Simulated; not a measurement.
# BaCd2Ge2: other elements on the same sites, part 2 of 2

What happens to the structure of BaCd2Ge2 under Ba → Sr, Ge → Pb? Each swap replaces an element on all its sites; cell and atoms are relaxed again.

DFT PBEsol, scalar-relativistic, plane waves, PAW.

## 5. Full relaxation (SrCd2Pb2)

The input, input.yaml:

```yaml
crystal:
  lattice:
    - [-2.3036851278, 2.3036851278, 6.871875803]
    - [2.3036851278, -2.3036851278, 6.871875803]
    - [2.3036851278, 2.3036851278, -6.871875803]
  atoms:
    - { symbol: Sr, position: [0.0, 0.0, 0.0] }
    - { symbol: Cd, position: [0.75, 0.25, 0.5] }
    - { symbol: Cd, position: [0.25, 0.75, 0.5] }
    - { symbol: Pb, position: [0.3877665018, 0.3877665018, 0.0] }
    - { symbol: Pb, position: [0.6122334982, 0.6122334982, 0.0] }
basis:
  ecutwfc: 420
kpoints:
  mp_grid: { grid: [12, 12, 12] }
hamiltonian:
  xc: pbesol
scf:
  occupations: { method: gaussian, width: 0.1 }
output:
  forces: true
  stress: true
  eigenvalues: true
relax:
  adjacent_minimum: "off"
  f_tol: 0.01
  max_steps: 60
  cell: { stress_tol: 0.1 }
```

Run with:

```console
> dft run input.yaml --threads 1 --pin off --max-ram 2560MiB --backend cpu --events-out ev --progress --plain --runs-dir out
```

Log:

```text
Warning: RAYON_NUM_THREADS=1 ignored (pool sized by the plan → 1); use --threads N
basis.fft_grid_basis auto: the FFT boxes are laid along the combinations [[1, 0, 1], [0, 1, 1], [0, 0, 1]] of the cell's own vectors, 4.607, 4.607 and 7.605 Å long. The dense box has 32×32×54 points. Along the cell's own vectors, as sized, it would have 54×54×54, 2.85 times as many. Of the 16 symmetry operations that the crystal satisfies within crystal.symmetry.tolerance (time reversal apart; of a slab, those that keep its plane) the dense box along the cell's own vectors carries 16, and the one as laid loses 12 of those. basis.fft_grid_basis: typed keeps the cell's own vectors: state it where this run's energies or levels are differenced outside the engine with another run's, or held beside a run that keeps those vectors.
Engine: dft, x86_64-unknown-linux-gnu
Pseudopotentials: kind: paw
Pseudopotential: Sr, paw, valence charge 10, recommended cutoff 420 eV (normal), Sr.paw
Pseudopotential: Cd, paw, valence charge 20, recommended cutoff 420 eV (normal), Cd.paw
Pseudopotential: Pb, paw, valence charge 14, recommended cutoff 420 eV (normal), Pb.paw
Functional definition: PBEsol
  exchange = pbesol_x
  correlation = pbesol_c
Crystal: 5 atoms, lattice volume = 145.875 Å³
Basis set: ecut = 420 eV, 2871 PW (Γ), FFT grids on a1+a3, a2+a3, a3, exchange–correlation on 64×64×108 points (8 copies of the dense FFT grid, shifted against one another)
Bands: 47, of which v1, the nominal top of the filled ones, is band 39 counted from 1 (38 counted from 0)
Symmetry: 16 space group operations
Space group: I4/mmm (ITA 139), of the structure as read, at distance tolerance 5.3e-5 Å
k-points: 163 of 1728
Non-local potential: Sr, projectors of the file, l = 0: 3, l = 1: 2, l = 2: 2
Non-local potential: Cd, projectors of the file, l = 0: 3, l = 1: 2, l = 2: 2, l = 3: 1
Non-local potential: Pb, projectors of the file, l = 0: 2, l = 1: 2, l = 2: 2, l = 3: 2
PAW form: soft (Blöchl's): semilocal exchange-correlation on the pseudo side does not see the compensation charge
PAW frozen core: Sr, regenerated for the run's functional, and the local potential with it (the file was generated under x = pbe(κ = 0.804, μ = 0.2195149727645171), c = pbe(β = 0.06672455060314922))
PAW frozen core: Cd, regenerated for the run's functional, and the local potential with it (the file was generated under x = pbe(κ = 0.804, μ = 0.2195149727645171), c = pbe(β = 0.06672455060314922))
PAW frozen core: Pb, regenerated for the run's functional, and the local potential with it (the file was generated under x = pbe(κ = 0.804, μ = 0.2195149727645171), c = pbe(β = 0.06672455060314922))
PAW one-centre angular grid: Sr, 110 points (default); XC on 64 Gauss nodes
PAW one-centre angular grid: Cd, 590 points (default); XC on 64 Gauss nodes
PAW one-centre angular grid: Pb, 590 points (default); XC on 64 Gauss nodes
Initial density: superposition of atomic densities (neutral atoms: chi_scale 0, normalization atom), corrected by the library's trained network
Initial wavefunctions: pseudopotential atomic-orbital guess
Functional: x = pbesol(κ = 0.804, μ = 0.12345679012345678), c = pbesol(β = 0.046)
SCF iter   1: F=—  HF=-43371.349192 eV  |F-HF|=—  |Δ(HF+E_count)|=         —  Δρ=3.81e-3  dr2=4.56e-2  ethr=1.77e-3  ⟨swp⟩=9.6  Hψ=35175  notcnv=0  defer=1
preconditioner: auto → Kerker (q_TF=auto, 2.458 Å⁻¹)  [metal: Δε(μ)=0.004 eV  Ē_g=14.046 eV  σ=0.100 eV  W_gap=0.02  n_scr=32 (ndim 8)  ℏωp=23.8 eV  f_vac=0.003  D(μ)=2.01/eV (n_scr^D=10)]
SCF iter   2: F=—  HF=-43371.345008 eV  |F-HF|=—  |Δ(HF+E_count)|=   4.18e-3  Δρ=1.80e-3  dr2=1.56e-2  ethr=5.84e-5  ⟨swp⟩=2.2  Hψ=11845  notcnv=0  defer=1
SCF iter   3: F=—  HF=-43371.341904 eV  |F-HF|=—  |Δ(HF+E_count)|=   3.10e-3  Δρ=5.62e-4  dr2=2.09e-3  ethr=2.00e-5  ⟨swp⟩=2.0  Hψ=11566  notcnv=0  defer=1
SCF iter   4: F=—  HF=-43371.341540 eV  |F-HF|=—  |Δ(HF+E_count)|=   3.64e-4  Δρ=2.18e-4  dr2=2.04e-4  ethr=2.67e-6  ⟨swp⟩=2.0  Hψ=7969  notcnv=0  defer=1
SCF iter   5: F=—  HF=-43371.341508 eV  |F-HF|=—  |Δ(HF+E_count)|=   3.21e-5  Δρ=8.12e-5  dr2=1.24e-5  ethr=2.61e-7  ⟨swp⟩=2.0  Hψ=11641  notcnv=0  defer=1
SCF iter   6: F=—  HF=-43371.341525 eV  |F-HF|=—  |Δ(HF+E_count)|=   1.72e-5  Δρ=2.57e-5  dr2=2.31e-6  ethr=1.59e-8  ⟨swp⟩=2.3  Hψ=13118  notcnv=0  defer=1
SCF iter   7: F=—  HF=-43371.341525 eV  |F-HF|=—  |Δ(HF+E_count)|=   1.69e-7  Δρ=8.03e-6  dr2=1.52e-7  ethr=2.96e-9  ⟨swp⟩=2.0  Hψ=12003  notcnv=0  defer=1
SCF iter   8: F=-43371.341525 eV  HF=-43371.341525 eV  |F-HF|=2.85e-9  |Δ(HF+E_count)|=  3.93e-10  Δρ=2.77e-6  dr2=1.73e-8  ethr=1.28e-10  ⟨swp⟩=10.8  Hψ=35228  notcnv=0
SCF 1 converged in 8 iterations: F = -43371.341525 eV  dr2 = 1.73e-8
relax step   1: F+E_penalty+E_count = -43371.34152530 eV  Δ(F+E_penalty+E_count) = +0.000e0 eV  max|allowed force component| = 8.016e-2 eV/Å  Δτ_max = 0.0000 Å  P = +0.178 GPa  Ω = 145.875 Å³  (8 SCF iters, dr2 threshold 1.00e-7 eV, accepted)
Crystal: 5 atoms, lattice volume = 146.391 Å³
Initial density: handed on by an earlier stage of this run
Initial wavefunctions: those handed on with the density
iter 1 solved again at ethr=1.76e-6 eV; its pass at ethr=3.10e-3 eV (dr2=1.38e-3 eV) is discarded
SCF iter   1: F=—  HF=-43371.342692 eV  |F-HF|=—  |Δ(HF+E_count)|=         —  Δρ=7.41e-4  dr2=1.70e-3  ethr=1.76e-6  ⟨swp⟩=2.7  Hψ=34005  notcnv=0
preconditioner: auto → Kerker (q_TF=auto, 2.457 Å⁻¹)  [metal: Δε(μ)=0.004 eV  Ē_g=14.065 eV  σ=0.100 eV  W_gap=0.02  n_scr=32 (ndim 8)  ℏωp=23.8 eV  f_vac=0.001  D(μ)=2.02/eV (n_scr^D=10)]
SCF iter   2: F=—  HF=-43371.342423 eV  |F-HF|=—  |Δ(HF+E_count)|=   2.69e-4  Δρ=4.01e-4  dr2=5.69e-4  ethr=1.76e-6  ⟨swp⟩=1.7  Hψ=10175  notcnv=0
SCF iter   3: F=—  HF=-43371.342294 eV  |F-HF|=—  |Δ(HF+E_count)|=   1.29e-4  Δρ=7.56e-5  dr2=2.57e-5  ethr=7.30e-7  ⟨swp⟩=2.0  Hψ=12049  notcnv=0
SCF iter   4: F=—  HF=-43371.342303 eV  |F-HF|=—  |Δ(HF+E_count)|=   8.46e-6  Δρ=3.21e-5  dr2=3.72e-6  ethr=3.30e-8  ⟨swp⟩=2.0  Hψ=10069  notcnv=0
SCF iter   5: F=—  HF=-43371.342302 eV  |F-HF|=—  |Δ(HF+E_count)|=   7.15e-7  Δρ=9.21e-6  dr2=4.03e-7  ethr=4.77e-9  ⟨swp⟩=2.2  Hψ=9499  notcnv=0
SCF iter   6: F=-43371.342302 eV  HF=-43371.342302 eV  |F-HF|=1.77e-8  |Δ(HF+E_count)|=   5.17e-8  Δρ=3.16e-6  dr2=3.48e-8  ethr=5.15e-10  ⟨swp⟩=6.3  Hψ=27104  notcnv=0
SCF 2 converged in 6 iterations: F = -43371.342302 eV  dr2 = 3.48e-8
relax step   2: F+E_penalty+E_count = -43371.34230188 eV  Δ(F+E_penalty+E_count) = -7.766e-4 eV  max|allowed force component| = 4.982e-2 eV/Å  Δτ_max = 0.0149 Å  P = -0.025 GPa  Ω = 146.391 Å³  energy of the carried Pulay correction = -6.686e-5 eV  (6 SCF iters, dr2 threshold 4.02e-7 eV, accepted)
Crystal: 5 atoms, lattice volume = 146.338 Å³
iter 1 solved again at ethr=1.85e-7 eV; its pass at ethr=3.10e-3 eV (dr2=1.44e-4 eV) is discarded
SCF iter   1: F=—  HF=-43371.342718 eV  |F-HF|=—  |Δ(HF+E_count)|=         —  Δρ=2.46e-4  dr2=1.55e-4  ethr=1.85e-7  ⟨swp⟩=3.0  Hψ=34281  notcnv=0
preconditioner: auto → Kerker (q_TF=auto, 2.457 Å⁻¹)  [metal: Δε(μ)=0.019 eV  Ē_g=14.060 eV  σ=0.100 eV  W_gap=0.11  n_scr=32 (ndim 8)  ℏωp=23.8 eV  f_vac=0.001  D(μ)=2.00/eV (n_scr^D=10)]
SCF iter   2: F=—  HF=-43371.342690 eV  |F-HF|=—  |Δ(HF+E_count)|=   2.72e-5  Δρ=1.35e-4  dr2=4.77e-5  ethr=1.85e-7  ⟨swp⟩=1.1  Hψ=7711  notcnv=0
SCF iter   3: F=—  HF=-43371.342692 eV  |F-HF|=—  |Δ(HF+E_count)|=   1.75e-6  Δρ=2.28e-5  dr2=1.91e-6  ethr=6.11e-8  ⟨swp⟩=2.0  Hψ=12050  notcnv=0
SCF iter   4: F=—  HF=-43371.342692 eV  |F-HF|=—  |Δ(HF+E_count)|=   3.34e-7  Δρ=9.35e-6  dr2=2.40e-7  ethr=2.44e-9  ⟨swp⟩=2.9  Hψ=13851  notcnv=0
SCF iter   5: F=-43371.342692 eV  HF=-43371.342692 eV  |F-HF|=1.58e-8  |Δ(HF+E_count)|=   4.51e-8  Δρ=2.94e-6  dr2=3.23e-8  ethr=1.99e-10  ⟨swp⟩=6.7  Hψ=31194  notcnv=0
SCF 3 converged in 5 iterations: F = -43371.342692 eV  dr2 = 3.23e-8
relax step   3: F+E_penalty+E_count = -43371.34269180 eV  Δ(F+E_penalty+E_count) = -3.899e-4 eV  max|allowed force component| = 2.777e-3 eV/Å  Δτ_max = 0.0047 Å  P = -0.002 GPa  Ω = 146.338 Å³  energy of the carried Pulay correction = -5.993e-5 eV  (5 SCF iters, dr2 threshold 1.55e-7 eV, accepted)
Initial wavefunctions: pseudopotential atomic-orbital guess (no wavefunctions were taken with the density)
iter 1 solved again at ethr=5.92e-7 eV; its pass at ethr=3.10e-3 eV (dr2=4.61e-4 eV) is discarded
SCF iter   1: F=—  HF=-43371.342741 eV  |F-HF|=—  |Δ(HF+E_count)|=         —  Δρ=9.65e-6  dr2=4.13e-8  ethr=5.92e-7  ⟨swp⟩=3.5  Hψ=54473  notcnv=0
eigensolver tolerance schedule: the retry pair's looser diagonalisation over-reported the residual by 11181.22 of it (diagonalisation noise at an unbounded share of the residual, at the tolerance the schedule requests for it); recorded, not acted on — ethr = c·dr2/N_el stays at c = 1.0e-1
SCF iter   2: F=—  HF=-43371.342751 eV  |F-HF|=—  |Δ(HF+E_count)|=   9.72e-6  Δρ=5.01e-6  dr2=2.25e-8  ethr=5.29e-11  ⟨swp⟩=3.9  Hψ=22465  notcnv=0
SCF iter   3: F=—  HF=-43371.342751 eV  |F-HF|=—  |Δ(HF+E_count)|=   2.35e-8  Δρ=1.15e-6  dr2=6.28e-9  ethr=2.88e-11  ⟨swp⟩=1.5  Hψ=7810  notcnv=0
SCF iter   4: F=—  HF=-43371.342751 eV  |F-HF|=—  |Δ(HF+E_count)|=  8.95e-10  Δρ=7.63e-7  dr2=1.26e-9  ethr=8.05e-12  ⟨swp⟩=2.0  Hψ=10072  notcnv=0
SCF iter   5: F=-43371.342751 eV  HF=-43371.342751 eV  |F-HF|=4.37e-11  |Δ(HF+E_count)|=  1.82e-10  Δρ=3.58e-7  dr2=1.26e-10  ethr=1.00e-12  ⟨swp⟩=4.9  Hψ=37711  notcnv=0
SCF 4 converged in 5 iterations: F = -43371.342751 eV  dr2 = 1.26e-10
relax step   4: F+E_penalty+E_count = -43371.34275074 eV  Δ(F+E_penalty+E_count) = -5.894e-5 eV  max|allowed force component| = 2.755e-3 eV/Å  Δτ_max = 0.0000 Å  P = -0.002 GPa  Ω = 146.338 Å³  stress off target by 5.42e-2 GPa  SCF on the basis re-selected at this cell (its energy is not comparable with the rows above)  (5 SCF iters)
basis re-selected at this cell: Δ(F+E_penalty+E_count) = -5.894e-5 eV, ΔP = -0.000 GPa vs the last step (what re-selecting the basis moved, of the pressure what is left beyond the Pulay correction that the steps carried, after the strain that the cell walked since its last selection, with what the two solves' SCF thresholds leave and, on support functions, any second-order correction that the steps lacked; it is no measure of the basis error at this ecutwfc). This SCF's stress stands 5.42e-2 GPa from its target on what of the cell is left free (relax.cell.stress_tol is 1.00e-1 GPa) and its largest allowed force component is 2.76e-3 eV/Å (relax.f_tol is 1.00e-2 eV/Å): within both
SCF converged after 5 iterations
Free energy (F): -43371.342751 eV
Harris-Foulkes:  -43371.342751 eV  (|F-HF|=4.37e-11)
Internal energy: -43371.332732 eV  (E = F + TS)
E sigma→0 (E₀):  -43371.337742 eV
Entropy (-TS):   -0.010018 eV (-2.004 meV/atom)
Fermi energy:    10.576075 eV
--- Per-component energies (eV) ---
  E_band       = -1100.955406
  E_kinetic    = 1836.908887
  E_local      = -11102.501540  (includes V_loc(G=0)·N_el)
  E_nonlocal   = 976.668215
  E_hartree    = 4926.925341
  E_xc         = -960.529742
  E_vxc        = -869.424631  (∫ρ·V_xc dr)
  E_paw        = -31185.934419  (= ΣΔE_a)
  E_vpaw       = -1796.456577  (= ΣTr[D̂ρ^β])
  E_aug_tail   = 0.000116  (compensation charges beyond the density's cutoff)
  E_ewald      = -7863.812090
  E_core_change = 0.942500  (= ΣΔE_core)
  E_smearing   = -0.010018  (= −TS)
  E_closure    = -0.000000  (closes the sum)
  Σ components = -43371.342751   (vs F -43371.342751, Δ=0.00e0)
--- Forces (eV/Å), atoms counted from 1 ---
  atom   1  Sr     0.00000000     0.00000000     0.00000000
  atom   2  Cd     0.00000000    -0.00000000     0.00000000
  atom   3  Cd     0.00000000     0.00000000     0.00000000
  atom   4  Pb    -0.00000000    -0.00000000    -0.00275525
  atom   5  Pb    -0.00000000    -0.00000000     0.00275525
  max |Σ_I F_I| component: 1.13e-17 eV/Å
--- Stress (GPa, compression-positive) ---
       -0.030570       0.000000       0.000000
        0.000000      -0.030570       0.000000
        0.000000       0.000000       0.054215
  P = ⅓ Tr σ = -0.0023 GPa (-0.023 kbar)
--- Band table (eV; the first three rows and the last of 163) ---
  k-point 0: bands = ["-92.1921", "-92.1912", "-53.2804", "-53.2804", "-53.2708", "-53.2704", "-53.2704", "-53.2693", "-25.5026", "-7.5527", "-7.5044", "-7.5044", "-6.3514", "-6.2143", "-6.2143", "-6.1218", "-6.1090", "-6.1005", "-6.0828", "-6.0828", "-6.0755", "-5.9669", "0.2801", "0.9960", "1.3520", "1.5647", "1.6448", "1.6448", "1.9481", "1.9481", "2.0205", "2.0939", "2.3534", "3.0112", "5.4529", "9.6841", "9.6841", "11.0449", "11.0449", "11.3204", "11.3753", "11.7004", "12.6787", "13.8529", "14.1410", "14.1476", "14.4937"]
  k-point 1: bands = ["-92.1920", "-92.1912", "-53.2805", "-53.2797", "-53.2711", "-53.2708", "-53.2704", "-53.2693", "-25.5023", "-7.5510", "-7.5091", "-7.5085", "-6.3504", "-6.2197", "-6.2138", "-6.1193", "-6.1067", "-6.0971", "-6.0834", "-6.0824", "-6.0764", "-5.9667", "0.3380", "1.0168", "1.3765", "1.5855", "1.6591", "1.6660", "1.8959", "1.9506", "2.0078", "2.0776", "2.3100", "3.0740", "5.5121", "9.1063", "9.5039", "10.1994", "10.3609", "12.0497", "12.1457", "12.4718", "12.9701", "13.4776", "14.1265", "14.4083", "14.4588"]
  k-point 2: bands = ["-92.1920", "-92.1913", "-53.2806", "-53.2777", "-53.2731", "-53.2706", "-53.2702", "-53.2694", "-25.5017", "-7.5471", "-7.5213", "-7.5194", "-6.3480", "-6.2298", "-6.2124", "-6.1126", "-6.1005", "-6.0916", "-6.0849", "-6.0819", "-6.0776", "-5.9658", "0.4794", "1.0684", "1.4275", "1.6470", "1.7253", "1.7328", "1.7915", "1.9517", "1.9663", "2.0337", "2.2042", "3.2135", "5.6550", "8.2856", "9.1278", "9.3575", "9.6489", "12.8423", "13.0449", "13.0697", "13.0744", "13.5159", "13.9235", "14.6835", "14.6952"]
  k-point 162: bands = ["-92.1921", "-92.1912", "-53.2804", "-53.2804", "-53.2709", "-53.2704", "-53.2704", "-53.2693", "-25.5026", "-7.5536", "-7.5044", "-7.5044", "-6.3510", "-6.2149", "-6.2149", "-6.1300", "-6.1009", "-6.0954", "-6.0821", "-6.0821", "-6.0807", "-5.9677", "0.5486", "1.1215", "1.3521", "1.6414", "1.6486", "1.6486", "1.8120", "1.9456", "1.9456", "2.0192", "2.0939", "2.3534", "8.1389", "8.8167", "9.4249", "9.4249", "10.7303", "11.5270", "11.6816", "11.6816", "12.7185", "14.1386", "14.3618", "14.3618", "14.3751"]
--- Relaxed structure (3 steps of the walk, 3 accepted, 1 SCFs on fresh bases) ---
  F+E_penalty+E_count = -43371.34275074 eV   max|allowed force component| = 2.755e-3 eV/Å   (the final SCF, on the basis selected at the relaxed cell)
  cell:  # Å, volume = 146.3377 Å³
    - [-2.3035425233525952, 2.3035425233525952, 6.894515016885624]
    - [2.3035425233525952, -2.3035425233525952, 6.894515016885624]
    - [2.3035425233525952, 2.3035425233525952, -6.894515016885624]
  atoms:
    - { symbol: Sr, position: [-2.524381298072198e-20, -2.5243812980722013e-20, -2.899949048580746e-35] }
    - { symbol: Cd, position: [0.7500000000000001, 0.24999999999999992, 0.5000000000000001] }
    - { symbol: Cd, position: [0.24999999999999992, 0.7500000000000001, 0.5000000000000001] }
    - { symbol: Pb, position: [0.3885065217006702, 0.3885065217006702, -5.784933058367844e-35] }
    - { symbol: Pb, position: [0.6114934782993297, 0.6114934782993297, -9.037435546773768e-35] }
```

It took 2.6 min on 1 thread of Intel Xeon Platinum 8488C (Sapphire Rapids), shared host; peak memory 1 GiB.

Relaxation path:

```csv
step,energy from step 1 (eV/cell),largest force component (eV/Å),pressure (GPa),volume (Å³)
1,0.0000,0.0802,0.18,145.88
2,-0.0008,0.0498,-0.03,146.39
3,-0.0012,0.0028,0.00,146.34
4,-0.0012,0.0028,0.00,146.34
```

Step 1 is the start. Step 4 repeats the geometry before it on a plane-wave basis chosen anew for that cell, so its energy need not be comparable with the rows above.

Lengths and angles in the start's conventional setting:

|  | before | after | change |
| --- | --- | --- | --- |
| a (Å) | 4.607 | 4.607 | 0.0 % |
| b (Å) | 4.607 | 4.607 | 0.0 % |
| c (Å) | 13.744 | 13.789 | +0.3 % |
| volume (Å³/atom) | 29.18 | 29.27 | +0.3 % |
| shortest distance (Å) | 2.982 | 2.992 | +0.3 % |
| space group (0.01 Å) | I4/mmm | I4/mmm | same |

Forces and stress were held to the start's 16 operations: a distortion of lower symmetry was not tested.

## 6. Comparison

Lengths are those of the vectors of the cell that was run:

| swap | formula | volume (Å³/atom) | a (Å) | b (Å) | c (Å) | gap (eV) | space group | ΔH_f (eV/atom) |
| --- | --- | --- | --- | --- | --- | --- | --- | --- |
| none | BaCd2Ge2 | 24.28 | 6.507 | 6.507 | 6.507 | metal | I4/mmm (139) | -0.402 |
| Ba → Sr, Ge → Pb | SrCd2Pb2 | 29.27 | 7.625 | 7.625 | 7.625 | metal | I4/mmm (139) | -0.225 |

Lengths are those of the computed cell. ΔH_f is taken against the elements in their standard states, computed with the same functional; temperature and zero-point motion are left out.

## 7. Outcome

This closing draws on all 2 parts.

```
                   quantity                                                value
Ba → Sr, Ge → Pb (SrCd2Pb2)  29.27 Å³/atom, gap none (metal), ΔH_f -0.23 eV/atom
```

Ba → Sr, Ge → Pb changes the volume per atom by +20.5 %. Both are metals at this level. BaCd2Ge2 has the lowest formation energy in this structure (-0.40 eV/atom). A negative value alone does not show stability: other structures and competing compounds were not computed. The runs treat Pb without spin-orbit coupling.
